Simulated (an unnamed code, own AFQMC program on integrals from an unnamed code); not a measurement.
# GeNH2 (doublet): quantum Monte Carlo beside coupled cluster at distance Ge1–N2 = 3.224 Å, cc-pVDZ, part 2 of 2

unnamed code, Gaussian basis, and an in-house AFQMC program on its integrals; all values are calculated; cc-pVDZ, frozen cores. The steps go on from the part before.

### 9 CCSDT(Q) on UHF

The input, in.yaml:

```yaml
crystal:
  periodic: [false, false, false]
  atoms:
    - {symbol: Ge, position_ang: [0.000000, 0.000000, 0.490609]}
    - {symbol: N, position_ang: [0.000000, 0.000000, -2.733391]}
    - {symbol: H, position_ang: [0.000000, 1.292509, 1.313560]}
    - {symbol: H, position_ang: [0.000000, -1.292510, 1.313560]}
basis:
  gaussian: {orbitals: cc-pVDZ}
magnetization: {spin_polarized: true, initial_magnetization: 1}
correlation: {method: ccsdt_q, electrons: outside_noble_gas}
```

Run with:

```bash
$ dft run in.yaml --threads 1 --pin off --events-out ev --progress --plain --max-ram 1382MiB
```

Standard output:

```text
Functional definition: HF
  name "HF"
  cite "Fock, Z. Phys. 61, 126 (1930) doi:10.1007/BF01340294"
  parent pbe
  exchange = exact_x
  correlation = 0
963 factors; integrals over basis functions are off by at most 1.3e-7 eV
mean field evaluation 1: about -57968.4993 eV, gradient 2.9e1 eV
mean field evaluation 2: about -57968.5101 eV, gradient 2.9e1 eV
mean field evaluation 4: about -57975.6978 eV, gradient 1.4e1 eV
mean field evaluation 8: about -57979.0047 eV, gradient 6.5e-1 eV
mean field evaluation 16: about -57979.0314 eV, gradient 1.3e-4 eV
mean field evaluation 32: about -57979.0314 eV, gradient 7.0e-6 eV
mean field evaluation 64: about -57981.0570 eV, gradient 2.2e-1 eV
mean field evaluation 96: about -57978.8255 eV, gradient 1.6e0 eV
mean field evaluation 128: about -57980.7814 eV, gradient 1.2e-6 eV
mean field evaluation 160: about -57981.0070 eV, gradient 2.0e-2 eV
mean field evaluation 192: about -57976.8681 eV, gradient 1.1e1 eV
mean field evaluation 224: about -57980.0105 eV, gradient 8.4e0 eV
mean field evaluation 256: about -57980.8780 eV, gradient 6.3e-1 eV
mean field evaluation 288: about -57980.5145 eV, gradient 4.4e0 eV
mean field evaluation 320: about -57978.6624 eV, gradient 1.4e-1 eV
mean field evaluation 352: about -57980.9363 eV, gradient 4.6e-3 eV
mean field evaluation 384: about -57977.4521 eV, gradient 9.3e0 eV
mean field evaluation 416: about -57980.7181 eV, gradient 4.7e-2 eV
mean field evaluation 448: about -57981.0463 eV, gradient 2.0e0 eV
mean field evaluation 480: about -57981.0097 eV, gradient 8.2e-2 eV
mean field evaluation 512: about -57981.0652 eV, gradient 2.8e-4 eV
mean field evaluation 544: about -57979.5692 eV, gradient 5.8e0 eV
mean field evaluation 576: about -57980.7643 eV, gradient 4.8e-1 eV
mean field evaluation 608: about -57977.3985 eV, gradient 1.3e1 eV
mean field evaluation 640: about -57979.9848 eV, gradient 1.1e-1 eV
mean field evaluation 672: about -57982.5380 eV, gradient 8.7e-1 eV
mean field evaluation 704: about -57978.3784 eV, gradient 2.9e-3 eV
mean field evaluation 736: about -57980.7814 eV, gradient 1.6e-3 eV
mean field evaluation 768: about -57979.1316 eV, gradient 1.0e1 eV
mean field evaluation 800: about -57978.0123 eV, gradient 6.3e-3 eV
mean field evaluation 832: about -57982.5678 eV, gradient 6.9e-4 eV
mean field evaluation 864: about -57978.6715 eV, gradient 1.5e-1 eV
mean field evaluation 896: about -57977.9348 eV, gradient 3.0e-2 eV
mean field evaluation 928: about -57978.0890 eV, gradient 7.2e-4 eV
mean field evaluation 960: about -57977.8426 eV, gradient 1.4e1 eV
mean field evaluation 992: about -57980.7757 eV, gradient 5.5e-1 eV
mean field evaluation 1024: about -57980.7816 eV, gradient 1.8e-3 eV
mean field evaluation 1056: about -57980.9303 eV, gradient 6.1e-1 eV
mean field evaluation 1088: about -57979.0278 eV, gradient 4.1e-3 eV
mean field evaluation 1120: about -57978.6696 eV, gradient 4.2e-1 eV
mean field evaluation 1152: about -57979.0048 eV, gradient 9.4e-1 eV
mean field evaluation 1184: about -57977.5652 eV, gradient 1.4e1 eV
mean field evaluation 1216: about -57980.7816 eV, gradient 3.3e-3 eV
mean field evaluation 1248: about -57979.9979 eV, gradient 3.6e-1 eV
mean field evaluation 1280: about -57978.7059 eV, gradient 8.1e-3 eV
mean field evaluation 1312: about -57977.8489 eV, gradient 2.8e-1 eV
mean field evaluation 1344: about -57978.6480 eV, gradient 2.7e0 eV
mean field evaluation 1376: about -57978.3728 eV, gradient 5.7e-3 eV
mean field evaluation 1408: about -57982.5678 eV, gradient 2.4e-3 eV
mean field evaluation 1440: about -57980.7880 eV, gradient 3.1e-2 eV
mean field evaluation 1472: about -57979.0048 eV, gradient 2.0e0 eV
mean field evaluation 1504: about -57978.9637 eV, gradient 3.4e0 eV
mean field evaluation 1536: about -57978.3727 eV, gradient 2.5e-2 eV
mean field evaluation 1568: about -57978.2000 eV, gradient 5.9e0 eV
mean field evaluation 1600: about -57980.1961 eV, gradient 3.3e-1 eV
mean field -57982.56779853 eV, -2130.8200645999 hartree, gradient 7.9e-7 eV, S^2 2.714007; 24 other end points of the search recorded, 0 dependent functions left out
determinant -57982.56779853 eV, -2130.8200645999 hartree, with singles and doubles -57987.44490052 eV, -2130.9992947923 hartree
determinant -57981.06524865 eV, -2130.7648469104 hartree, with singles and doubles -57986.58830081 eV, -2130.9678153334 hartree
determinant -57981.00700371 eV, -2130.7627064483 hartree, with singles and doubles -57986.68246348 eV, -2130.9712757479 hartree
determinant -57980.93629165 eV, -2130.7601078278 hartree, with singles and doubles -57986.31441520 eV, -2130.9577502229 hartree
determinant -57980.91649485 eV, -2130.7593803088 hartree, with singles and doubles -57986.33789018 eV, -2130.9586129127 hartree
determinant -57980.78802669 eV, -2130.7546591912 hartree, with singles and doubles -57986.60084553 eV, -2130.9682763434 hartree
determinant -57980.78157815 eV, -2130.7544222117 hartree, with singles and doubles -57986.60834080 eV, -2130.9685517895 hartree
determinant -57980.78157705 eV, -2130.7544221714 hartree, with singles and doubles -57986.60834880 eV, -2130.9685520834 hartree
determinant -57980.78135557 eV, -2130.7544140322 hartree, with singles and doubles -57986.60787070 eV, -2130.9685345139 hartree
determinant -57980.71814309 eV, -2130.7520910162 hartree, with singles and doubles -57986.19382704 eV, -2130.9533186900 hartree
determinant -57980.29370028 eV, -2130.7364930309 hartree, with singles and doubles -57985.89554113 eV, -2130.9423568850 hartree
determinant -57980.24599279 eV, -2130.7347398129 hartree, with singles and doubles -57985.84980246 eV, -2130.9406760197 hartree
determinant -57980.23126341 eV, -2130.7341985182 hartree, with singles and doubles -57985.88568587 eV, -2130.9419947107 hartree
determinant -57980.00064962 eV, -2130.7257236174 hartree, with singles and doubles -57985.75816826 eV, -2130.9373085251 hartree
determinant -57979.98513888 eV, -2130.7251536084 hartree, with singles and doubles -57985.75450918 eV, -2130.9371740562 hartree
determinant -57979.96652252 eV, -2130.7244694699 hartree, with singles and doubles -57985.75501752 eV, -2130.9371927375 hartree
determinant -57979.03143711 eV, -2130.6901057149 hartree, with singles and doubles -57985.00728855 eV, -2130.9097142047 hartree
15 core orbitals not correlated: weight in the atoms' cores, before any rotation towards them, 0.999 or more for the frozen orbitals, at most 0.000 for the correlated occupied ones
reference -57982.56779853 eV, -2130.8200645999 hartree; 6, 5 occupied and 30, 31 virtual orbitals, 963 factors
second order -3.86376560 eV of doubles, -0.00000000 eV of singles
cycle   1  -4.60850466 eV  change   -7.4e-1 eV  update   6.2e-2
cycle   2  -4.93415641 eV  change   -3.3e-1 eV  update   2.6e-2
cycle   3  -4.96232959 eV  change   -2.8e-2 eV  update   1.0e-2
cycle   4  -4.96639893 eV  change   -4.1e-3 eV  update   6.0e-3
cycle   5  -4.96632092 eV  change    7.8e-5 eV  update   4.3e-3
cycle   6  -4.96715135 eV  change   -8.3e-4 eV  update   3.6e-3
cycle   7  -4.97032091 eV  change   -3.2e-3 eV  update   3.2e-3
cycle   8  -4.97396542 eV  change   -3.6e-3 eV  update   2.7e-3
cycle   9  -4.97484899 eV  change   -8.8e-4 eV  update   2.3e-3
cycle  10  -4.97505835 eV  change   -2.1e-4 eV  update   2.2e-3
cycle  11  -4.97581397 eV  change   -7.6e-4 eV  update   2.1e-3
cycle  12  -4.97744365 eV  change   -1.6e-3 eV  update   2.1e-3
cycle  13  -4.98004370 eV  change   -2.6e-3 eV  update   1.9e-3
cycle  14  -4.98200905 eV  change   -2.0e-3 eV  update   1.8e-3
cycle  15  -4.98312176 eV  change   -1.1e-3 eV  update   1.6e-3
cycle  16  -4.98447519 eV  change   -1.4e-3 eV  update   1.6e-3
cycle  17  -4.98612126 eV  change   -1.6e-3 eV  update   1.5e-3
cycle  18  -4.98784166 eV  change   -1.7e-3 eV  update   1.3e-3
cycle  19  -4.98966255 eV  change   -1.8e-3 eV  update   1.2e-3
cycle  20  -4.99114449 eV  change   -1.5e-3 eV  update   1.1e-3
cycle  21  -4.99233289 eV  change   -1.2e-3 eV  update   9.8e-4
cycle  22  -4.99375337 eV  change   -1.4e-3 eV  update   8.7e-4
cycle  23  -4.99485935 eV  change   -1.1e-3 eV  update   7.1e-4
cycle  24  -4.99550207 eV  change   -6.4e-4 eV  update   5.4e-4
cycle  25  -4.99580512 eV  change   -3.0e-4 eV  update   4.1e-4
cycle  26  -4.99598508 eV  change   -1.8e-4 eV  update   3.5e-4
cycle  27  -4.99613762 eV  change   -1.5e-4 eV  update   3.0e-4
cycle  28  -4.99627821 eV  change   -1.4e-4 eV  update   2.6e-4
cycle  29  -4.99634577 eV  change   -6.8e-5 eV  update   2.3e-4
cycle  30  -4.99635126 eV  change   -5.5e-6 eV  update   2.2e-4
cycle  31  -4.99633883 eV  change    1.2e-5 eV  update   2.1e-4
cycle  32  -4.99636293 eV  change   -2.4e-5 eV  update   2.0e-4
cycle  33  -4.99642214 eV  change   -5.9e-5 eV  update   1.9e-4
cycle  34  -4.99649520 eV  change   -7.3e-5 eV  update   1.8e-4
cycle  35  -4.99656577 eV  change   -7.1e-5 eV  update   1.7e-4
cycle  36  -4.99662014 eV  change   -5.4e-5 eV  update   1.6e-4
cycle  37  -4.99666904 eV  change   -4.9e-5 eV  update   1.6e-4
cycle  38  -4.99673509 eV  change   -6.6e-5 eV  update   1.5e-4
cycle  39  -4.99684453 eV  change   -1.1e-4 eV  update   1.5e-4
cycle  40  -4.99701293 eV  change   -1.7e-4 eV  update   1.4e-4
cycle  41  -4.99718360 eV  change   -1.7e-4 eV  update   1.4e-4
cycle  42  -4.99734978 eV  change   -1.7e-4 eV  update   1.3e-4
cycle  43  -4.99749033 eV  change   -1.4e-4 eV  update   1.2e-4
cycle  44  -4.99758734 eV  change   -9.7e-5 eV  update   1.1e-4
cycle  45  -4.99767911 eV  change   -9.2e-5 eV  update   1.0e-4
cycle  46  -4.99776667 eV  change   -8.8e-5 eV  update   9.6e-5
cycle  47  -4.99784580 eV  change   -7.9e-5 eV  update   9.4e-5
cycle  48  -4.99789573 eV  change   -5.0e-5 eV  update   7.3e-5
cycle  49  -4.99791987 eV  change   -2.4e-5 eV  update   5.8e-5
cycle  50  -4.99793354 eV  change   -1.4e-5 eV  update   5.1e-5
cycle  51  -4.99794817 eV  change   -1.5e-5 eV  update   4.8e-5
cycle  52  -4.99796049 eV  change   -1.2e-5 eV  update   4.6e-5
cycle  53  -4.99797560 eV  change   -1.5e-5 eV  update   3.9e-5
cycle  54  -4.99798798 eV  change   -1.2e-5 eV  update   3.5e-5
cycle  55  -4.99799911 eV  change   -1.1e-5 eV  update   3.4e-5
cycle  56  -4.99800740 eV  change   -8.3e-6 eV  update   3.4e-5
cycle  57  -4.99801371 eV  change   -6.3e-6 eV  update   3.3e-5
cycle  58  -4.99801781 eV  change   -4.1e-6 eV  update   3.0e-5
cycle  59  -4.99802259 eV  change   -4.8e-6 eV  update   2.8e-5
cycle  60  -4.99802921 eV  change   -6.6e-6 eV  update   2.7e-5
cycle  61  -4.99803801 eV  change   -8.8e-6 eV  update   2.7e-5
cycle  62  -4.99805133 eV  change   -1.3e-5 eV  update   2.6e-5
cycle  63  -4.99806902 eV  change   -1.8e-5 eV  update   2.6e-5
cycle  64  -4.99808895 eV  change   -2.0e-5 eV  update   2.4e-5
cycle  65  -4.99811012 eV  change   -2.1e-5 eV  update   2.2e-5
cycle  66  -4.99813733 eV  change   -2.7e-5 eV  update   2.3e-5
cycle  67  -4.99816572 eV  change   -2.8e-5 eV  update   2.3e-5
cycle  68  -4.99818364 eV  change   -1.8e-5 eV  update   2.3e-5
cycle  69  -4.99819638 eV  change   -1.3e-5 eV  update   1.7e-5
cycle  70  -4.99821194 eV  change   -1.6e-5 eV  update   1.6e-5
cycle  71  -4.99822335 eV  change   -1.1e-5 eV  update   1.5e-5
cycle  72  -4.99823411 eV  change   -1.1e-5 eV  update   1.2e-5
cycle  73  -4.99824339 eV  change   -9.3e-6 eV  update   1.1e-5
cycle  74  -4.99825080 eV  change   -7.4e-6 eV  update   9.0e-6
cycle  75  -4.99825467 eV  change   -3.9e-6 eV  update   7.7e-6
cycle  76  -4.99825701 eV  change   -2.3e-6 eV  update   7.8e-6
cycle  77  -4.99825876 eV  change   -1.7e-6 eV  update   6.6e-6
cycle  78  -4.99825976 eV  change   -1.0e-6 eV  update   7.6e-6
cycle  79  -4.99826077 eV  change   -1.0e-6 eV  update   6.0e-6
cycle  80  -4.99826170 eV  change   -9.3e-7 eV  update   5.1e-6
cycle  81  -4.99826277 eV  change   -1.1e-6 eV  update   5.0e-6
cycle  82  -4.99826385 eV  change   -1.1e-6 eV  update   4.9e-6
cycle  83  -4.99826487 eV  change   -1.0e-6 eV  update   4.6e-6
cycle  84  -4.99826661 eV  change   -1.7e-6 eV  update   4.4e-6
cycle  85  -4.99827021 eV  change   -3.6e-6 eV  update   4.2e-6
cycle  86  -4.99827407 eV  change   -3.9e-6 eV  update   4.3e-6
cycle  87  -4.99827704 eV  change   -3.0e-6 eV  update   4.2e-6
cycle  88  -4.99827973 eV  change   -2.7e-6 eV  update   3.8e-6
cycle  89  -4.99828378 eV  change   -4.0e-6 eV  update   4.4e-6
cycle  90  -4.99828893 eV  change   -5.2e-6 eV  update   4.3e-6
cycle  91  -4.99829270 eV  change   -3.8e-6 eV  update   3.1e-6
cycle  92  -4.99829603 eV  change   -3.3e-6 eV  update   2.5e-6
cycle  93  -4.99829919 eV  change   -3.2e-6 eV  update   2.1e-6
cycle  94  -4.99830161 eV  change   -2.4e-6 eV  update   2.0e-6
cycle  95  -4.99830290 eV  change   -1.3e-6 eV  update   1.4e-6
cycle  96  -4.99830375 eV  change   -8.5e-7 eV  update   1.2e-6
cycle  97  -4.99830513 eV  change   -1.4e-6 eV  update   1.1e-6
cycle  98  -4.99830614 eV  change   -1.0e-6 eV  update   1.1e-6
cycle  99  -4.99830680 eV  change   -6.6e-7 eV  update   1.5e-6
cycle 100  -4.99830730 eV  change   -5.0e-7 eV  update   7.1e-7
cycle 101  -4.99830762 eV  change   -3.2e-7 eV  update   6.1e-7
cycle 102  -4.99830818 eV  change   -5.6e-7 eV  update   5.2e-7
cycle 103  -4.99830887 eV  change   -6.9e-7 eV  update   3.5e-7
cycle 104  -4.99830936 eV  change   -4.9e-7 eV  update   3.4e-7
cycle 105  -4.99831012 eV  change   -7.6e-7 eV  update   2.7e-7
cycle 106  -4.99831065 eV  change   -5.3e-7 eV  update   1.8e-7
perturbative correction -0.00922381 eV, -0.0003389689 hartree
Total energy: -57987.57533299 eV, -2131.0040880973 hartree
```

Wall time 45 s (1 thread of Intel Xeon 6975P-C (Granite Rapids), shared host); peak memory 0.29 GiB.

From the report: ⟨S²⟩ of the determinant 2.714 (pure doublet: 0.75); correlation -5.0075 eV; T1 0.022; largest double amplitude 0.13. The determinant is far from a pure spin state, so its energy mixes those of several spin states (harmless only where they are near-degenerate, as at dissociation).

### 10 Phaseless AFQMC, CISD trial on UHF

It reads the integrals that the CCSD(T) run on this determinant wrote.

Run with:

```bash
$ afqmc ham --method phaseless --trial cisd --walkers 60 --populations 1 --least-time 40 --time-step 0.005 --steps-per-block 50 --equilibration-blocks 40 --max-blocks 300 --target-error 0.0008 --factor-cut 1e-05 --start spin_pure --seed 4020 --release-times 0.24,0.51,0.99,1.62,2.4 --release-step 0.03 --release-every 4 --taylor-order 6
```

Standard output:

```text
orbitals 36  electrons 6 5  factors 262 of 549
reference energy -2130.82006162 Eh
CCSD correlation -0.17934948 Eh in 21 cycles, weight of the determinant in the CISD state 0.9091
energy of the start -2130.986403 Eh
 block  time / (1/Eh)  mean weight  energy / Eh
     1     0.250  1.0009  -2130.991905
     2     0.500  1.0003  -2130.996143
     3     0.750  1.0009  -2130.997424
     4     1.000  0.9994  -2130.999714
     5     1.250  0.9976  -2131.000871
     6     1.500  0.9996  -2131.002671
     7     1.750  1.0009  -2131.004657
     8     2.000  0.9992  -2131.003711
     9     2.250  0.9996  -2131.008328
    10     2.500  1.0010  -2131.011262
    11     2.750  0.9988  -2131.010101
    16     4.000  1.0022  -2131.007833
    21     5.250  1.0010  -2131.007616
    26     6.500  0.9985  -2131.004955
    31     7.750  1.0000  -2131.010485
    36     9.000  1.0011  -2131.001097
    41    10.250  1.0009  -2131.001128
    46    11.500  1.0014  -2131.004790
    51    12.750  1.0013  -2131.006865
    56    14.000  0.9999  -2131.006241
    61    15.250  1.0005  -2131.002635
    66    16.500  1.0013  -2131.002225
    71    17.750  1.0004  -2131.002978
    76    19.000  0.9996  -2131.003698
    81    20.250  1.0017  -2131.003031
    86    21.500  0.9990  -2131.003903
    91    22.750  0.9991  -2131.005003
    96    24.000  0.9967  -2131.008573
   101    25.250  1.0029  -2131.002465
   106    26.500  1.0007  -2131.006182
   111    27.750  0.9988  -2131.006010
   116    29.000  1.0001  -2131.006566
   121    30.250  0.9984  -2131.001935
   126    31.500  1.0008  -2131.007339
   131    32.750  1.0007  -2131.005183
   136    34.000  1.0006  -2131.008547
   141    35.250  1.0004  -2131.005306
   146    36.500  1.0010  -2131.002509
   151    37.750  1.0002  -2131.005274
   156    39.000  0.9981  -2131.000651
   161    40.250  0.9990  -2131.004097
   166    41.500  0.9990  -2131.003160
   171    42.750  1.0002  -2131.007696
   176    44.000  0.9999  -2131.004120
   181    45.250  0.9998  -2131.009202
   186    46.500  1.0002  -2131.007110
   191    47.750  1.0003  -2131.004177
   196    49.000  1.0000  -2131.006429
blocks merged  error / Eh  count
     1  0.000223  160
     2  0.000277  80
     4  0.000333  40
     8  0.000401  20
    16  0.000481  10
released: time / (1/Eh)  energy / Eh  error  mean overlap
  0.24  -2131.005372  0.000530  1.0133
  0.51  -2131.005582  0.000502  1.0224
  0.99  -2131.005793  0.000412  1.0301
  1.62  -2131.006647  0.000463  1.0248
  2.40  -2131.007120  0.000852  1.0165
energy -2131.005383 +/- 0.000401 Eh
```

Hardware: 1 thread of Intel Xeon 6975P-C (Granite Rapids), shared host.

Energy -57987.6106 ± 0.0109 eV. The run doesn't count as converged. Caveats: constraint bias not in the error; halves of the run differ.

### 11 Phaseless AFQMC, single-determinant trial on UHF

It reads the integrals that the CCSD(T) run on this determinant wrote.

Run with:

```bash
$ afqmc ham --method phaseless --trial hf --walkers 120 --populations 1 --least-time 40 --time-step 0.005 --steps-per-block 20 --equilibration-blocks 160 --max-blocks 600 --target-error 0.0024000000000000002 --factor-cut 1e-05 --start spin_pure --seed 9975 --taylor-order 6
```

Standard output:

```text
orbitals 36  electrons 6 5  factors 262 of 549
reference energy -2130.82006162 Eh
CCSD correlation -0.17934948 Eh in 21 cycles, weight of the determinant in the CISD state 0.9091
energy of the start -2130.824379 Eh
 block  time / (1/Eh)  mean weight  energy / Eh
     1     0.100  1.0005  -2130.864879
     2     0.200  1.0017  -2130.893962
     3     0.300  1.0013  -2130.909472
     4     0.400  1.0017  -2130.922263
     5     0.500  1.0007  -2130.940121
     6     0.600  1.0015  -2130.955562
     7     0.700  1.0015  -2130.964652
     8     0.800  0.9997  -2130.976671
     9     0.900  1.0010  -2130.986957
    10     1.000  1.0011  -2130.981698
    15     1.500  0.9980  -2131.010590
    29     2.900  0.9993  -2131.016563
    43     4.300  1.0006  -2131.006118
    57     5.700  1.0004  -2131.000724
    71     7.100  0.9987  -2130.988811
    85     8.500  1.0000  -2131.028281
    99     9.900  1.0004  -2131.016144
   113    11.300  1.0005  -2130.983565
   127    12.700  1.0002  -2130.999611
   141    14.100  0.9987  -2130.998068
   155    15.500  1.0001  -2130.994378
   169    16.900  0.9999  -2131.029452
   183    18.300  1.0021  -2131.002854
   197    19.700  1.0012  -2130.999099
   211    21.100  0.9989  -2130.990257
   225    22.500  1.0011  -2131.000373
   239    23.900  1.0021  -2130.993522
   253    25.300  0.9995  -2130.995942
   267    26.700  0.9986  -2130.990742
   281    28.100  1.0010  -2131.011924
   295    29.500  1.0003  -2131.008388
   309    30.900  1.0036  -2131.015503
   323    32.300  1.0011  -2130.999000
   337    33.700  0.9985  -2131.006623
   351    35.100  0.9982  -2131.003841
   365    36.500  1.0000  -2131.027731
   379    37.900  0.9999  -2130.995989
   393    39.300  0.9994  -2131.011286
   407    40.700  0.9985  -2131.018955
   421    42.100  1.0017  -2131.008115
   435    43.500  1.0005  -2130.997028
   449    44.900  1.0027  -2131.026732
   463    46.300  0.9974  -2130.978845
   477    47.700  0.9980  -2131.004636
   491    49.100  1.0003  -2130.994040
   505    50.500  1.0000  -2131.006609
   519    51.900  0.9983  -2131.017111
   533    53.300  0.9970  -2131.006566
   547    54.700  0.9987  -2131.018916
blocks merged  error / Eh  count
     1  0.000661  400
     2  0.000893  200
     4  0.001184  100
     8  0.001497  50
    16  0.001693  25
    32  0.001989  12
energy -2131.008111 +/- 0.001693 Eh
```

Hardware: 1 thread of Intel Xeon 6975P-C (Granite Rapids), shared host.

Energy -57987.6848 ± 0.0461 eV. Caveats: constraint bias not in the error.

### 12 All levels side by side

On the UHF determinant, counted from CCSDT(Q) (a yardstick, not exact):

| level | energy (eV) | from CCSDT(Q) (kcal/mol) | statistical error (kcal/mol) |
| --- | --- | --- | --- |
| HF | -57982.5677 | +115.48 |  |
| MP2 | -57986.4315 | +26.38 |  |
| CCSD | -57987.4481 | +2.93 |  |
| CCSD(T) | -57987.5213 | +1.25 |  |
| CCSDT(Q) | -57987.5753 | 0.00 |  |
| Phaseless AFQMC, single-determinant trial, step 0.005, 120 walkers | -57987.6848 | -2.52 | 1.06 |

The functionals' totals stand on their own zeros and serve differences with other points: PBE -58022.323 eV; r2SCAN -58032.087 eV; PBE0 -58024.157 eV; B3LYP -58034.253 eV; wB97M-V -58029.165 eV; B2PLYP -58020.249 eV.

### 13 Results

This closing draws on all 2 parts.

| quantity | value |
| --- | --- |
| CCSD(T) on UHF from CCSDT(Q) | +1.25 kcal/mol |
| Phaseless AFQMC, single-determinant trial on UHF from CCSDT(Q) | -2.52 ± 1.06 kcal/mol |

**Reading.** Error bars are statistical and leave out the constraint, the time step and what remains of the start.
